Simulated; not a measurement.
# CHGa₂ (quartet): trial inputs and their diagnosis

2 inputs are run for CHGa₂ (quartet) as typed; the log has to tell whether the result can be used and what must change.

Method: the settings change from run to run; program: unnamed code, Gaussian basis.

33 further runs of the same task are left out: 4 for a known fault of the program, 12 that didn't finish, 17 set aside as unsound or not needed. Runs told in other sessions of the task aren't counted.

## 1. The geometry

The geometry is a PBE0/def2-TZVP stationary point (not a proven minimum). No spin-orbit coupling is included. The filled d shell of Ga may be among the frozen orbitals whatever the setting's name suggests.

4 atoms, charge 0, spin multiplicity 4.

Atoms are counted from 1 here; the program's logs count them from 0.

Bond lengths: Ga1–C2 2.021 Å, C2–Ga3 2.001 Å, Ga3–H4 1.615 Å. Angles: Ga1–C2–Ga3 175.9°, C2–Ga3–H4 115.6°.

## 2. Try 1

Contents of in.yaml:

```yaml
crystal:
  periodic: [false, false, false]
  atoms:
    - {symbol: Ga, position_ang: [-0.000039, -0.311616, 2.680606]}
    - {symbol: C, position_ang: [0.000076, -0.414160, 0.662323]}
    - {symbol: Ga, position_ang: [-0.000040, -0.372809, -1.338163]}
    - {symbol: H, position_ang: [0.000002, 1.098586, -2.004765]}
basis:
  gaussian: {orbitals: cc-pVDZ}
magnetization: {spin_polarized: false, initial_magnetization: 3}
correlation: {active_space: {ras: {orbitals: [4, 3, 37], electrons: 12, max_holes: 2, max_particles: 2}, fixed_orbitals: true}}
output: {forces: true}
```

Command:

```sh
> dft run in.yaml --threads 1 --pin off --events-out ev --progress --plain --max-ram 2393MiB
```

The log of the run:

```text
Functional definition: HF
  name "HF"
  cite "Fock, Z. Phys. 61, 126 (1930) doi:10.1007/BF01340294"
  parent pbe
  exchange = exact_x
  correlation = 0
823 factors; integrals over basis functions are off by at most 8.4e-4 eV
mean field evaluation 1: about -105707.5504 eV, gradient 1.2e1 eV
mean field evaluation 2: about -105707.5579 eV, gradient 1.2e1 eV
mean field evaluation 4: about -105709.3419 eV, gradient 4.2e0 eV
mean field evaluation 8: about -105709.6385 eV, gradient 1.9e-1 eV
mean field evaluation 16: about -105707.7156 eV, gradient 3.2e-1 eV
mean field -105709.64012173 eV, -3884.7576219061 hartree, gradient 5.2e-6 eV, S^2 3.750000; 3 other end points of the search recorded, 0 dependent functions left out
reference -105709.64012173 eV, -3884.7576219061 hartree; 36, 33 occupied and 37, 40 virtual orbitals, 823 factors
Error: 12 electrons in 44 orbitals form no window around the highest filled level of the reference
```

Wall time 4.7 s (1 thread of Arm Neoverse V1, shared host).

**Diagnosis.** The run stopped with an error. The electron count of the restricted space is wrong. To mend it, count the correlated electrons again.

## 3. Try 2

Contents of in.yaml:

```yaml
crystal:
  periodic: [false, false, false]
  atoms:
    - {symbol: Ga, position_ang: [-0.000039, -0.311616, 2.680606]}
    - {symbol: C, position_ang: [0.000076, -0.414160, 0.662323]}
    - {symbol: Ga, position_ang: [-0.000040, -0.372809, -1.338163]}
    - {symbol: H, position_ang: [0.000002, 1.098586, -2.004765]}
basis:
  gaussian: {orbitals: def2-SVP}
magnetization: {spin_polarized: false, initial_magnetization: 3}
correlation: {active_space: {window: {electrons: 5, orbitals: 5}, places: [1, 2]}}
```

The command is unchanged.

The log of the run:

```text
Error: invalid value for `correlation.active_space`: name one of window, places and ras
```

Run time: 0.03 s. Hardware: 1 thread of Arm Neoverse V1, shared host.

**Diagnosis.** The run was refused. The active space is defined twice. To mend it, keep one definition.

## 4. Summary

| try | level | ended | cause | time |
| --- | --- | --- | --- | --- |
| 1 | CISD/cc-pVDZ | stopped by an error | the electron count of the restricted space is wrong | 4.7 s |
| 2 | CASSCF(5,5)/def2-SVP | refused | the active space is defined twice | 0.03 s |

1 stopped by an error, 1 refused.
